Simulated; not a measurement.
# AlCo: one candidate structure, part 3 of 3

Where does AlCo go from the start given, structure listed in a database for this formula (Pm-3m, No. 221)?

DFT PBE, scalar-relativistic, plane waves, PAW. The steps go on from the part before.

### 4 The relaxation

Input file input.yaml:

```yaml
crystal:
  lattice:
    - [2.8525312681, 0.0, 0.0]
    - [0.0, 2.8525312681, 0.0]
    - [0.0, 0.0, 2.8525312681]
  atoms:
    - { symbol: Al, position: [0.0, 0.0, 0.0] }
    - { symbol: Co, position: [0.5, 0.5, 0.5], spin: 0.2 }
basis:
  ecutwfc: 420
kpoints:
  mp_grid: { grid: [20, 20, 20] }
hamiltonian:
  xc: pbe
scf:
  occupations: { method: gaussian, width: 0.1 }
output:
  forces: true
  stress: true
  eigenvalues: true
  populations: true
magnetization:
  spin_polarized: true
relax:
  adjacent_minimum: "off"
  f_tol: 0.01
  max_steps: 80
  cell: { stress_tol: 0.05 }
```

The run is started by

```console
$ dft run input.yaml --threads 1 --pin off --max-ram 2560MiB --backend cpu --events-out ev --progress --plain --runs-dir out
```

The program printed, shortened:

```text
Warning: RAYON_NUM_THREADS=1 ignored (pool sized by the plan → 1); use --threads N
[...]
Pseudopotentials: kind: paw
Pseudopotential: Al, paw, valence charge 3, recommended cutoff 420 eV (normal), Al.paw
Pseudopotential: Co, paw, valence charge 17, recommended cutoff 420 eV (normal), Co.paw
Functional definition: PBE
[...]
Crystal: 2 atoms, lattice volume = 23.211 Å³
Basis set: ecut = 420 eV, 461 PW (Γ), exchange–correlation on 40×40×40 points (8 copies of the dense FFT grid, shifted against one another)
[...]
WARN: the starting moments were not kept: the SCF closed with an absolute magnetisation of 9.8e-7 μB, where they sum to 0.2 μB in size (1 site). That is at most 0.1 of that sum. Measured as dr2_m measures the in/out step, that magnetisation stands 1.6e-12 eV from none, at or under the [...]
  cell:  # Å, volume = 23.2019 Å³
    - [2.852162854978167, -9.795786256852395e-40, 3.009265538105056e-36]
    - [1.0021089340760001e-36, 2.852162854978167, -5.0154425635084264e-37]
    - [3.009265538105056e-36, -5.0154425635084264e-37, 2.852162854978167]
  atoms:
    - { symbol: Al, position: [8.24176312433732e-39, 2.7472543747791064e-39, 5.494508749558213e-39] }
    - { symbol: Co, position: [0.5, 0.5, 0.5] }
--- Löwdin populations: 2 sites ---
  site symbol       q [e]    m [muB]
     0     Al      3.1992    -0.0000
     1     Co     16.6194     0.0000
  spilling = 0.009068 (of n_electrons = 20.000000)
```

Run time: 74 s. Hardware: 1 thread of Intel Xeon Platinum 8259CL at 2.50GHz (Skylake/Cascade Lake), shared host; peak memory 0.53 GiB.

Relaxation path:

```csv
step,E - E(step 1) (eV/cell),largest force component (eV/Å),pressure (GPa),volume (Å³)
1,0.0000,0.0000,-0.12,23.21
2,0.0000,0.0000,-0.05,23.20
3,0.0000,0.0000,-0.05,23.20
```

Step 1 is the start. Step 3 repeats the geometry before it on a plane-wave basis chosen anew for that cell, so its energy need not be comparable with the rows above.

|  | before | after | change |
| --- | --- | --- | --- |
| a (Å) | 2.853 | 2.852 | 0.0 % |
| b (Å) | 2.853 | 2.852 | 0.0 % |
| c (Å) | 2.853 | 2.852 | 0.0 % |
| volume (Å³/atom) | 11.61 | 11.60 | 0.0 % |
| shortest distance (Å) | 2.470 | 2.470 | 0.0 % |
| space group (0.01 Å) | Pm-3m | Pm-3m | same |

Forces and stress were held to the start's 48 operations: a distortion of lower symmetry was not tested.

By site:

| atom | Löwdin electrons |
| --- | --- |
| Al1 | 3.20 |
| Co2 | 16.62 |

The Löwdin counts miss 0.18 of the 20 electrons, which the atomic orbitals do not span, so they are no charges.

### 5 A run with other settings

input.yaml, as its differences from that of step 4:

```diff
@@ -15,8 +15,9 @@
 scf:
-  occupations: { method: gaussian, width: 0.1 }
+  occupations: { method: fermi_dirac, width: 0.3 }
+  n_extra_bands: 0
+  max_iter: 75
 output:
   forces: true
+  eigenvalues: true
   stress: true
-  eigenvalues: true
-  populations: true
 magnetization:
```

The run is started by

```console
$ dft run input.yaml --threads 1 --pin off --max-ram 2560MiB --backend cpu --events-out ev --progress --plain --runs-dir out
```

The program printed:

```text
Error: inconsistent input (scf.n_extra_bands): n_bands = 10 cannot host the net starting moment |Σ_I m_I| = 0.2000 μB: with N_el = 20 the majority spin channel must hold (N_el + |M|)/2 = 10.1000 electrons at no more than one per band — at least 11 bands (10 bands cap the reachable moment at 2·n_bands − N_el = 0.0000 μB); raise scf.n_extra_bands until at least 11 bands are solved (omitted, it auto-derives to 16)
```

Run time: 0.13 s. Hardware: 1 thread of Intel Xeon Platinum 8259CL at 2.50GHz (Skylake/Cascade Lake), shared host; peak memory 0.093 GiB.

### 6 Diagnosis

The program refused the input before any cycle. It says: «inconsistent input (scf.n_extra_bands): n_bands = 10 cannot host the net starting moment |Σ_I m_I| = 0.2000 μB: with N_el = 20 the majority spin channel must hold (N_el + |M|)/2 = 10.1000 electrons at no more than one per band ...»

The suspect setting: scf.n_extra_bands is 0. The band count leaves no room above the highest filled state.

Fix: delete scf.n_extra_bands (the default then holds).

### 7 Results

The summary covers parts 1 to 3. Changes of volume or cell count from the first structure of part 1.

Formation energies count from the elements, computed with the same settings in runs not shown here.

```
                          quantity                                                                      value
                              cell  a = 2.852 Å, b = 2.852 Å, c = 2.852 Å, α = 90.00°, β = 90.00°, γ = 90.00°
                       space group                                                            Pm-3m (No. 221)
                            volume                                                              11.60 Å³/atom
                   gap on the mesh                                                               none (metal)
formation energy from the elements                                                             -0.591 eV/atom
```

What this shows: The space group stayed Pm-3m, and from the first guess the volume went from 11.21 to 11.60 Å³/atom. With -0.59 eV/atom it lies under the elements, which doesn't yet make it stable against other compounds of them.
